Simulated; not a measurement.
# LuP: a point defect seen from the nuclei (Ti on a Lu site)

Wanted: the field gradients around Ti on a Lu site in LuP, cell charge +1, before and after the neighbours move. The cell is a supercell built from a computed entry of the Materials Project. Planned: a single point, then a relaxation.

Program: an electronic-structure code. Level of theory: DFT, PBE, plane-wave PAW, default files, scalar-relativistic. These are calculated values, not measurements.

### Step 1. The starting structure

Symmetry: Fm-3m, No. 225, cubic system. The conventional cell has a = 16.571 Å, b = 16.571 Å, c = 16.571 Å, α = 90.00°, β = 90.00°, γ = 90.00°. Around Ti (site symmetry m-3m) lie 6 P at 2.76 Å. Lu (site symmetry mm2) has 6 P at 2.76 Å as nearest neighbours. Lu (site symmetry 3m) is surrounded by 6 P at 2.76 Å. Around Lu (site symmetry 4mm) lie 6 P at 2.76 Å. P (site symmetry 3m) is surrounded by 6 Lu at 2.76 Å. P (site symmetry 4mm) is surrounded by 5 Lu at 2.76 Å and 1 Ti at 2.76 Å. P (site symmetry mm2) has 6 Lu at 2.76 Å as nearest neighbours. P (site symmetry m-3m) is surrounded by 6 Lu at 2.76 Å.

Structure file:

```xyz
54
Lattice="0.0000 8.2856 8.2856 8.2856 0.0000 8.2856 8.2856 8.2856 0.0000" Properties=species:S:1:pos:R:3 pbc="T T T"
Ti    0.0000    0.0000    0.0000
Lu    2.7619    2.7619    0.0000
Lu    5.5237    5.5237    0.0000
Lu    2.7619    0.0000    2.7619
Lu    5.5237    2.7619    2.7619
Lu    8.2856    5.5237    2.7619
Lu    5.5237    0.0000    5.5237
Lu    8.2856    2.7619    5.5237
Lu   11.0474    5.5237    5.5237
Lu    0.0000    2.7619    2.7619
Lu    2.7619    5.5237    2.7619
Lu    5.5237    8.2856    2.7619
Lu    2.7619    2.7619    5.5237
Lu    5.5237    5.5237    5.5237
Lu    8.2856    8.2856    5.5237
Lu    5.5237    2.7619    8.2856
Lu    8.2856    5.5237    8.2856
Lu   11.0474    8.2856    8.2856
Lu    0.0000    5.5237    5.5237
Lu    2.7619    8.2856    5.5237
Lu    5.5237   11.0474    5.5237
Lu    2.7619    5.5237    8.2856
Lu    5.5237    8.2856    8.2856
Lu    8.2856   11.0474    8.2856
Lu    5.5237    5.5237   11.0474
Lu    8.2856    8.2856   11.0474
Lu   11.0474   11.0474   11.0474
P     2.7619    2.7619    2.7619
P     5.5237    5.5237    2.7619
P     8.2856    8.2856    2.7619
P     5.5237    2.7619    5.5237
P     8.2856    5.5237    5.5237
P    11.0474    8.2856    5.5237
P     8.2856    2.7619    8.2856
P    11.0474    5.5237    8.2856
P    13.8093    8.2856    8.2856
P     2.7619    5.5237    5.5237
P     5.5237    8.2856    5.5237
P     8.2856   11.0474    5.5237
P     5.5237    5.5237    8.2856
P     8.2856    8.2856    8.2856
P    11.0474   11.0474    8.2856
P     8.2856    5.5237   11.0474
P    11.0474    8.2856   11.0474
P    13.8093   11.0474   11.0474
P     2.7619    8.2856    8.2856
P     5.5237   11.0474    8.2856
P     8.2856   13.8093    8.2856
P     5.5237    8.2856   11.0474
P     8.2856   11.0474   11.0474
P    11.0474   13.8093   11.0474
P     8.2856    8.2856   13.8093
P    11.0474   11.0474   13.8093
P    13.8093   13.8093   13.8093
```

Atom 1 of the input is the impurity.

### Step 2. Single point at the given positions

The input, input.yaml:

```yaml
crystal:
  lattice:
    - [0.0, 8.2855724502, 8.2855724502]
    - [8.2855724502, 0.0, 8.2855724502]
    - [8.2855724502, 8.2855724502, 0.0]
  atoms:
    - { symbol: Ti, position: [0.0, 0.0, 0.0] }
    - { symbol: Lu, position: [0.0, 0.0, 0.3333333333] }
    - { symbol: Lu, position: [0.0, 0.0, 0.6666666667] }
    - { symbol: Lu, position: [0.0, 0.3333333333, 0.0] }
    - { symbol: Lu, position: [0.0, 0.3333333333, 0.3333333333] }
    - { symbol: Lu, position: [0.0, 0.3333333333, 0.6666666667] }
    - { symbol: Lu, position: [0.0, 0.6666666667, 0.0] }
    - { symbol: Lu, position: [0.0, 0.6666666667, 0.3333333333] }
    - { symbol: Lu, position: [0.0, 0.6666666667, 0.6666666667] }
    - { symbol: Lu, position: [0.3333333333, 0.0, 0.0] }
    - { symbol: Lu, position: [0.3333333333, 0.0, 0.3333333333] }
    - { symbol: Lu, position: [0.3333333333, 0.0, 0.6666666667] }
    - { symbol: Lu, position: [0.3333333333, 0.3333333333, 0.0] }
    - { symbol: Lu, position: [0.3333333333, 0.3333333333, 0.3333333333] }
    - { symbol: Lu, position: [0.3333333333, 0.3333333333, 0.6666666667] }
    - { symbol: Lu, position: [0.3333333333, 0.6666666667, 0.0] }
    - { symbol: Lu, position: [0.3333333333, 0.6666666667, 0.3333333333] }
    - { symbol: Lu, position: [0.3333333333, 0.6666666667, 0.6666666667] }
    - { symbol: Lu, position: [0.6666666667, 0.0, 0.0] }
    - { symbol: Lu, position: [0.6666666667, 0.0, 0.3333333333] }
    - { symbol: Lu, position: [0.6666666667, 0.0, 0.6666666667] }
    - { symbol: Lu, position: [0.6666666667, 0.3333333333, 0.0] }
    - { symbol: Lu, position: [0.6666666667, 0.3333333333, 0.3333333333] }
    - { symbol: Lu, position: [0.6666666667, 0.3333333333, 0.6666666667] }
    - { symbol: Lu, position: [0.6666666667, 0.6666666667, 0.0] }
    - { symbol: Lu, position: [0.6666666667, 0.6666666667, 0.3333333333] }
    - { symbol: Lu, position: [0.6666666667, 0.6666666667, 0.6666666667] }
    - { symbol: P, position: [0.1666666667, 0.1666666667, 0.1666666667] }
    - { symbol: P, position: [0.1666666667, 0.1666666667, 0.5] }
    - { symbol: P, position: [0.1666666667, 0.1666666667, 0.8333333333] }
    - { symbol: P, position: [0.1666666667, 0.5, 0.1666666667] }
    - { symbol: P, position: [0.1666666667, 0.5, 0.5] }
    - { symbol: P, position: [0.1666666667, 0.5, 0.8333333333] }
    - { symbol: P, position: [0.1666666667, 0.8333333333, 0.1666666667] }
    - { symbol: P, position: [0.1666666667, 0.8333333333, 0.5] }
    - { symbol: P, position: [0.1666666667, 0.8333333333, 0.8333333333] }
    - { symbol: P, position: [0.5, 0.1666666667, 0.1666666667] }
    - { symbol: P, position: [0.5, 0.1666666667, 0.5] }
    - { symbol: P, position: [0.5, 0.1666666667, 0.8333333333] }
    - { symbol: P, position: [0.5, 0.5, 0.1666666667] }
    - { symbol: P, position: [0.5, 0.5, 0.5] }
    - { symbol: P, position: [0.5, 0.5, 0.8333333333] }
    - { symbol: P, position: [0.5, 0.8333333333, 0.1666666667] }
    - { symbol: P, position: [0.5, 0.8333333333, 0.5] }
    - { symbol: P, position: [0.5, 0.8333333333, 0.8333333333] }
    - { symbol: P, position: [0.8333333333, 0.1666666667, 0.1666666667] }
    - { symbol: P, position: [0.8333333333, 0.1666666667, 0.5] }
    - { symbol: P, position: [0.8333333333, 0.1666666667, 0.8333333333] }
    - { symbol: P, position: [0.8333333333, 0.5, 0.1666666667] }
    - { symbol: P, position: [0.8333333333, 0.5, 0.5] }
    - { symbol: P, position: [0.8333333333, 0.5, 0.8333333333] }
    - { symbol: P, position: [0.8333333333, 0.8333333333, 0.1666666667] }
    - { symbol: P, position: [0.8333333333, 0.8333333333, 0.5] }
    - { symbol: P, position: [0.8333333333, 0.8333333333, 0.8333333333] }
total_charge: 1
kpoints:
  mp_grid: { grid: [2, 2, 2] }
scf:
  occupations: { method: fermi_dirac, width: 0.01 }
hamiltonian:
  xc: pbe
  pseudopotentials: { kind: paw }
output:
  forces: true
  stress: true
  populations: true
  efg:
    quadrupole_moments_barn: { Ti: 0.247, Lu: 3.49 }
    contact_densities: true
```

On the command line:

```
$ dft run input.yaml --threads 4 --pin off --max-ram 8192MiB --backend cpu --events-out ev --progress --plain --runs-dir out
```

Log:

```text
Warning: RAYON_NUM_THREADS=4 ignored (pool sized by the plan → 4); use --threads N
Lu: projections on atomic orbitals take those of the free atom [Kr 4d10] 4f14 5s2 5p6 5d1 6s2, of charge +0.00 (hamiltonian.pseudopotentials.projection_atoms); the dataset's partial waves leave at most 5.1e-5 of an orbital's norm unspanned inside its sphere
Lu: output.efg is read without spin–orbit coupling, which moves field gradients at and beside such atoms by some per cent and up to a factor of two; PAW files take it under magnetization.noncollinear and magnetization.spin_orbit
Engine: dft, x86_64-unknown-linux-gnu
Pseudopotentials: kind: paw
Pseudopotential: Ti, paw, valence charge 12, recommended cutoff 420 eV (normal), Ti.paw
Pseudopotential: Lu, paw, valence charge 25, recommended cutoff 420 eV (normal), Lu.paw
Pseudopotential: P, paw, valence charge 5, recommended cutoff 420 eV (normal), P.paw
Functional definition: PBE
  parameter kappa = 0.804
  parameter beta = 0.06672455060314922
  exchange = pbe_x(kappa = kappa, mu = beta*pi^2/3)
  correlation = pbe_c(beta = beta)
Crystal: 54 atoms, lattice volume = 1137.621 Å³
Basis set: ecut = 420 eV, 22219 PW (Γ), exchange–correlation on 160×160×160 points (8 copies of the dense FFT grid, shifted against one another)
Bands: 478, of which v1, the nominal top of the filled ones, is band 398 counted from 1 (397 counted from 0)
Symmetry: 48 space group operations
Space group: Fm-3m (ITA 225), of the structure as read, at distance tolerance 1.0e-4 Å
k-points: 3 of 8
Non-local potential: Ti, projectors of the file, l = 0: 3, l = 1: 2, l = 2: 3, l = 3: 1
Non-local potential: Lu, projectors of the file, l = 0: 3, l = 1: 2, l = 2: 2, l = 3: 3
Non-local potential: P, projectors of the file, l = 0: 2, l = 1: 2, l = 2: 2
PAW form: soft (Blöchl's): semilocal exchange-correlation on the pseudo side does not see the compensation charge
PAW one-centre angular grid: Ti, 590 points (default); XC on 64 Gauss nodes
PAW one-centre angular grid: Lu, 590 points (default); XC on 64 Gauss nodes
PAW one-centre angular grid: P, 110 points (default); XC on 64 Gauss nodes
Initial density: superposition of atomic densities (neutral atoms scaled as one to the charged cell's electrons: chi_scale 0, normalization atom), corrected by the library's trained network
Initial wavefunctions: pseudopotential atomic-orbital guess
Functional: x = pbe(κ = 0.804, μ = 0.2195149727645171), c = pbe(β = 0.06672455060314922)
SCF iter   1: F=—  HF=-406042.029377 eV  |F-HF|=—  |Δ(HF+E_count)|=         —  Δρ=7.86e-3  dr2=8.06e-1  ethr=1.77e-3  ⟨swp⟩=7.3  Hψ=7426  notcnv=0  defer=86
preconditioner: auto → Resta (q_TF=auto, 2.571 Å⁻¹)  ε∞=6.8  [insulator: Δε(μ)=0.041 eV  Ē_g=12.411 eV  σ=0.010 eV  W_gap=0.75  n_scr=330 (ndim 8)  ℏωp=29.9 eV  f_vac=0.000  D(μ)=24.67/eV (n_scr^D=168)  ε∞_Penn≈6.8]
SCF iter   2: F=—  HF=-406041.834117 eV  |F-HF|=—  |Δ(HF+E_count)|=   1.95e-1  Δρ=2.02e-3  dr2=8.39e-2  ethr=1.01e-4  ⟨swp⟩=3.3  Hψ=2888  notcnv=0  defer=217
SCF iter   3: F=—  HF=-406041.774342 eV  |F-HF|=—  |Δ(HF+E_count)|=   5.98e-2  Δρ=2.22e-3  dr2=7.22e-2  ethr=1.05e-5  ⟨swp⟩=3.0  Hψ=3205  notcnv=0  defer=217
[... 4 lines left out ...]
SCF iter   8: F=—  HF=-406041.752340 eV  |F-HF|=—  |Δ(HF+E_count)|=   2.05e-3  Δρ=1.69e-5  dr2=3.87e-6  ethr=2.64e-9  ⟨swp⟩=3.0  Hψ=2846  notcnv=0  defer=217
SCF iter   9: F=—  HF=-406041.752342 eV  |F-HF|=—  |Δ(HF+E_count)|=   1.77e-6  Δρ=3.61e-6  dr2=2.37e-7  ethr=4.87e-10  ⟨swp⟩=2.7  Hψ=2432  notcnv=0  defer=217
SCF iter  10: F=-406041.752342 eV  HF=-406041.752342 eV  |F-HF|=1.75e-9  |Δ(HF+E_count)|=   4.55e-8  Δρ=7.90e-7  dr2=5.53e-9  ethr=1.26e-11  ⟨swp⟩=18.0  Hψ=10646  notcnv=0
SCF 1 converged in 10 iterations: F = -406041.752342 eV  dr2 = 5.53e-9
SCF converged after 10 iterations
Free energy (F): -406041.752342 eV
Harris-Foulkes:  -406041.752342 eV  (|F-HF|=1.75e-9)
Internal energy: -406041.739101 eV  (E = F + TS)
E sigma→0 (E₀):  -406041.745722 eV
Entropy (-TS):   -0.013241 eV (-0.245 meV/atom)
Fermi energy:    12.074507 eV
--- Per-component energies (eV) ---
[... 15 lines left out ...]
--- Forces (eV/Å), atoms counted from 1 ---
  atom   1  Ti    -0.00000000    -0.00000000     0.00000000
  atom   2  Lu    -0.00497164    -0.00497164     0.00000000
  atom   3  Lu     0.00497164     0.00497164    -0.00000000
  atom   4  Lu    -0.00497164    -0.00000000    -0.00497164
  atom   5  Lu    -0.00121051     0.00121051     0.00121051
  atom   6  Lu    -0.00000000     0.00497164    -0.00497164
[... 48 lines left out ...]
  max |Σ_I F_I| component: 2.22e-16 eV/Å
--- Stress (GPa, compression-positive) ---
        0.069776      -0.000000      -0.000000
        0.000000       0.069776       0.000000
       -0.000000      -0.000000       0.069776
  P = ⅓ Tr σ = 0.0698 GPa (0.698 kbar)
--- PAW observables at the nuclei: V_zz in 10²¹ V/m², potentials from the cell's mean, atoms counted from 1 ---
  atom   1  Ti V_zz =    +0.000000   η = 0.0000   by run symmetry: forbidden   C_q = +0.0000 MHz
            electrostatic potential = -2529.251598 V   contact ρ = 56780.991116 e/Å³
  atom   2  Lu V_zz =    +1.628414   η = 0.4313   by run symmetry: allowed   C_q = +137.4183 MHz
            electrostatic potential = -13868.328653 V   contact ρ = 6964839.352661 e/Å³
  atom   3  Lu V_zz =    +1.628414   η = 0.4313   by run symmetry: allowed   C_q = +137.4183 MHz
            electrostatic potential = -13868.328653 V   contact ρ = 6964839.352661 e/Å³
  atom   4  Lu V_zz =    +1.628414   η = 0.4313   by run symmetry: allowed   C_q = +137.4183 MHz
            electrostatic potential = -13868.328653 V   contact ρ = 6964839.352661 e/Å³
  atom   5  Lu V_zz =    +0.064656   η = 0.0000   by run symmetry: allowed   C_q = +5.4561 MHz
            electrostatic potential = -13868.372439 V   contact ρ = 6964839.309903 e/Å³
  atom   6  Lu V_zz =    +1.628414   η = 0.4313   by run symmetry: allowed   C_q = +137.4183 MHz
            electrostatic potential = -13868.328653 V   contact ρ = 6964839.352661 e/Å³
  atom   7  Lu V_zz =    +1.628414   η = 0.4313   by run symmetry: allowed   C_q = +137.4183 MHz
            electrostatic potential = -13868.328653 V   contact ρ = 6964839.352661 e/Å³
  atom   8  Lu V_zz =    +1.628414   η = 0.4313   by run symmetry: allowed   C_q = +137.4183 MHz
            electrostatic potential = -13868.328653 V   contact ρ = 6964839.352661 e/Å³
  atom   9  Lu V_zz =    +0.064656   η = 0.0000   by run symmetry: allowed   C_q = +5.4561 MHz
            electrostatic potential = -13868.372439 V   contact ρ = 6964839.309903 e/Å³
  atom  10  Lu V_zz =    +1.628414   η = 0.4313   by run symmetry: allowed   C_q = +137.4183 MHz
            electrostatic potential = -13868.328653 V   contact ρ = 6964839.352661 e/Å³
  atom  11  Lu V_zz =    +0.064656   η = 0.0000   by run symmetry: allowed   C_q = +5.4561 MHz
            electrostatic potential = -13868.372439 V   contact ρ = 6964839.309903 e/Å³
  atom  12  Lu V_zz =    +1.628414   η = 0.4313   by run symmetry: allowed   C_q = +137.4183 MHz
            electrostatic potential = -13868.328653 V   contact ρ = 6964839.352661 e/Å³
  atom  13  Lu V_zz =    +0.064656   η = 0.0000   by run symmetry: allowed   C_q = +5.4561 MHz
            electrostatic potential = -13868.372439 V   contact ρ = 6964839.309903 e/Å³
  atom  14  Lu V_zz =    +0.064656   η = 0.0000   by run symmetry: allowed   C_q = +5.4561 MHz
            electrostatic potential = -13868.372439 V   contact ρ = 6964839.309903 e/Å³
  atom  15  Lu V_zz =    +2.531175   η = 0.0000   by run symmetry: allowed   C_q = +213.6003 MHz
            electrostatic potential = -13868.315944 V   contact ρ = 6964838.948774 e/Å³
  atom  16  Lu V_zz =    +1.628414   η = 0.4313   by run symmetry: allowed   C_q = +137.4183 MHz
            electrostatic potential = -13868.328653 V   contact ρ = 6964839.352661 e/Å³
  atom  17  Lu V_zz =    +2.531175   η = 0.0000   by run symmetry: allowed   C_q = +213.6003 MHz
            electrostatic potential = -13868.315944 V   contact ρ = 6964838.948774 e/Å³
  atom  18  Lu V_zz =    +2.531175   η = 0.0000   by run symmetry: allowed   C_q = +213.6003 MHz
            electrostatic potential = -13868.315944 V   contact ρ = 6964838.948774 e/Å³
  atom  19  Lu V_zz =    +1.628414   η = 0.4313   by run symmetry: allowed   C_q = +137.4183 MHz
            electrostatic potential = -13868.328653 V   contact ρ = 6964839.352661 e/Å³
  atom  20  Lu V_zz =    +1.628414   η = 0.4313   by run symmetry: allowed   C_q = +137.4183 MHz
            electrostatic potential = -13868.328653 V   contact ρ = 6964839.352661 e/Å³
  atom  21  Lu V_zz =    +0.064656   η = 0.0000   by run symmetry: allowed   C_q = +5.4561 MHz
            electrostatic potential = -13868.372439 V   contact ρ = 6964839.309903 e/Å³
  atom  22  Lu V_zz =    +1.628414   η = 0.4313   by run symmetry: allowed   C_q = +137.4183 MHz
            electrostatic potential = -13868.328653 V   contact ρ = 6964839.352661 e/Å³
  atom  23  Lu V_zz =    +2.531175   η = 0.0000   by run symmetry: allowed   C_q = +213.6003 MHz
            electrostatic potential = -13868.315944 V   contact ρ = 6964838.948774 e/Å³
  atom  24  Lu V_zz =    +2.531175   η = 0.0000   by run symmetry: allowed   C_q = +213.6003 MHz
            electrostatic potential = -13868.315944 V   contact ρ = 6964838.948774 e/Å³
  atom  25  Lu V_zz =    +0.064656   η = 0.0000   by run symmetry: allowed   C_q = +5.4561 MHz
            electrostatic potential = -13868.372439 V   contact ρ = 6964839.309903 e/Å³
  atom  26  Lu V_zz =    +2.531175   η = 0.0000   by run symmetry: allowed   C_q = +213.6003 MHz
            electrostatic potential = -13868.315944 V   contact ρ = 6964838.948774 e/Å³
  atom  27  Lu V_zz =    +0.064656   η = 0.0000   by run symmetry: allowed   C_q = +5.4561 MHz
            electrostatic potential = -13868.372439 V   contact ρ = 6964839.309903 e/Å³
  atom  28  P  V_zz =    +0.065351   η = 0.0000   by run symmetry: allowed
            electrostatic potential = -1500.586710 V   contact ρ = 16018.202535 e/Å³
  atom  29  P  V_zz =    +0.065351   η = 0.0000   by run symmetry: allowed
            electrostatic potential = -1500.586710 V   contact ρ = 16018.202535 e/Å³
  atom  30  P  V_zz =    +2.313195   η = 0.0000   by run symmetry: allowed
            electrostatic potential = -1500.240681 V   contact ρ = 16018.846913 e/Å³
  atom  31  P  V_zz =    +0.065351   η = 0.0000   by run symmetry: allowed
            electrostatic potential = -1500.586710 V   contact ρ = 16018.202535 e/Å³
  atom  32  P  V_zz =    +0.320381   η = 0.3261   by run symmetry: allowed
            electrostatic potential = -1500.558238 V   contact ρ = 16018.252669 e/Å³
  atom  33  P  V_zz =    +0.320381   η = 0.3261   by run symmetry: allowed
            electrostatic potential = -1500.558238 V   contact ρ = 16018.252669 e/Å³
  atom  34  P  V_zz =    +2.313195   η = 0.0000   by run symmetry: allowed
            electrostatic potential = -1500.240681 V   contact ρ = 16018.846913 e/Å³
  atom  35  P  V_zz =    +0.320381   η = 0.3261   by run symmetry: allowed
            electrostatic potential = -1500.558238 V   contact ρ = 16018.252669 e/Å³
  atom  36  P  V_zz =    +2.313195   η = 0.0000   by run symmetry: allowed
            electrostatic potential = -1500.240681 V   contact ρ = 16018.846913 e/Å³
  atom  37  P  V_zz =    +0.065351   η = 0.0000   by run symmetry: allowed
            electrostatic potential = -1500.586710 V   contact ρ = 16018.202535 e/Å³
  atom  38  P  V_zz =    +0.320381   η = 0.3261   by run symmetry: allowed
            electrostatic potential = -1500.558238 V   contact ρ = 16018.252669 e/Å³
  atom  39  P  V_zz =    +0.320381   η = 0.3261   by run symmetry: allowed
            electrostatic potential = -1500.558238 V   contact ρ = 16018.252669 e/Å³
  atom  40  P  V_zz =    +0.320381   η = 0.3261   by run symmetry: allowed
            electrostatic potential = -1500.558238 V   contact ρ = 16018.252669 e/Å³
  atom  41  P  V_zz =    -0.000000   η = 0.0000   by run symmetry: forbidden
            electrostatic potential = -1500.542769 V   contact ρ = 16018.244515 e/Å³
  atom  42  P  V_zz =    +0.320381   η = 0.3261   by run symmetry: allowed
            electrostatic potential = -1500.558238 V   contact ρ = 16018.252669 e/Å³
  atom  43  P  V_zz =    +0.320381   η = 0.3261   by run symmetry: allowed
            electrostatic potential = -1500.558238 V   contact ρ = 16018.252669 e/Å³
  atom  44  P  V_zz =    +0.320381   η = 0.3261   by run symmetry: allowed
            electrostatic potential = -1500.558238 V   contact ρ = 16018.252669 e/Å³
  atom  45  P  V_zz =    +0.065351   η = 0.0000   by run symmetry: allowed
            electrostatic potential = -1500.586710 V   contact ρ = 16018.202535 e/Å³
  atom  46  P  V_zz =    +2.313195   η = 0.0000   by run symmetry: allowed
            electrostatic potential = -1500.240681 V   contact ρ = 16018.846913 e/Å³
  atom  47  P  V_zz =    +0.320381   η = 0.3261   by run symmetry: allowed
            electrostatic potential = -1500.558238 V   contact ρ = 16018.252669 e/Å³
  atom  48  P  V_zz =    +2.313195   η = 0.0000   by run symmetry: allowed
            electrostatic potential = -1500.240681 V   contact ρ = 16018.846913 e/Å³
  atom  49  P  V_zz =    +0.320381   η = 0.3261   by run symmetry: allowed
            electrostatic potential = -1500.558238 V   contact ρ = 16018.252669 e/Å³
  atom  50  P  V_zz =    +0.320381   η = 0.3261   by run symmetry: allowed
            electrostatic potential = -1500.558238 V   contact ρ = 16018.252669 e/Å³
  atom  51  P  V_zz =    +0.065351   η = 0.0000   by run symmetry: allowed
            electrostatic potential = -1500.586710 V   contact ρ = 16018.202535 e/Å³
  atom  52  P  V_zz =    +2.313195   η = 0.0000   by run symmetry: allowed
            electrostatic potential = -1500.240681 V   contact ρ = 16018.846913 e/Å³
  atom  53  P  V_zz =    +0.065351   η = 0.0000   by run symmetry: allowed
            electrostatic potential = -1500.586710 V   contact ρ = 16018.202535 e/Å³
  atom  54  P  V_zz =    +0.065351   η = 0.0000   by run symmetry: allowed
            electrostatic potential = -1500.586710 V   contact ρ = 16018.202535 e/Å³
--- Band table (eV) ---
[... 3 lines left out ...]
--- Löwdin populations: 54 sites ---
  site symbol       q [e]
[... 54 lines left out ...]
  spilling = 0.001687 (of n_electrons = 796.000000)
```

Wall time 47 s (4 threads of an x86-64 CPU, shared host); peak memory 6.7 GiB.

At the end: no gap over 0.1 eV on the mesh, largest force 0.940 eV/Å, pressure 0.1 GPa.

The printed gradients, by site:

```csv
site,atoms,distance from the defect (Å),V_zz (10²¹ V/m²),η,C_Q (MHz)
Ti,1,0.00,0.00,–,0 (⁴⁹Ti)
P30,"30, 34, 36, 46, …",2.76,2.31,0.00,–
Lu2,"2, 3, 4, 6, …",3.91,1.63,0.43,137 (¹⁷⁵Lu)
P28,"28, 29, 31, 37, …",4.78,0.065,0.00,–
Lu15,"15, 17, 18, 23, …",5.52,2.53,0.00,214 (¹⁷⁵Lu)
P32,"32, 33, 35, 38, …",6.18,0.32,0.33,–
Lu5,"5, 9, 11, 13, …",6.77,0.065,0.00,5.46 (¹⁷⁵Lu)
P41,41,8.29,0.00,–,–
```

C_Q = eQV_zz/h, which is 24.18 MHz for Q = 1 b and V_zz = 10²¹ V/m²; η = (V_xx − V_yy)/V_zz. Quadrupole moments are those of Pyykkö's year-2017 table. A dash under C_Q marks elements without a common quadrupolar isotope.

Direction of the V_zz axis (Cartesian unit vector):

```csv
site,atom,x,y,z
Lu2,2,0.71,0.71,0.00
Lu5,5,0.58,-0.58,-0.58
Lu15,15,0.00,0.00,1.00
P28,28,0.58,0.58,0.58
P30,30,0.00,0.00,1.00
P32,32,0.00,0.71,-0.71
```

[end of part 1 of 2]
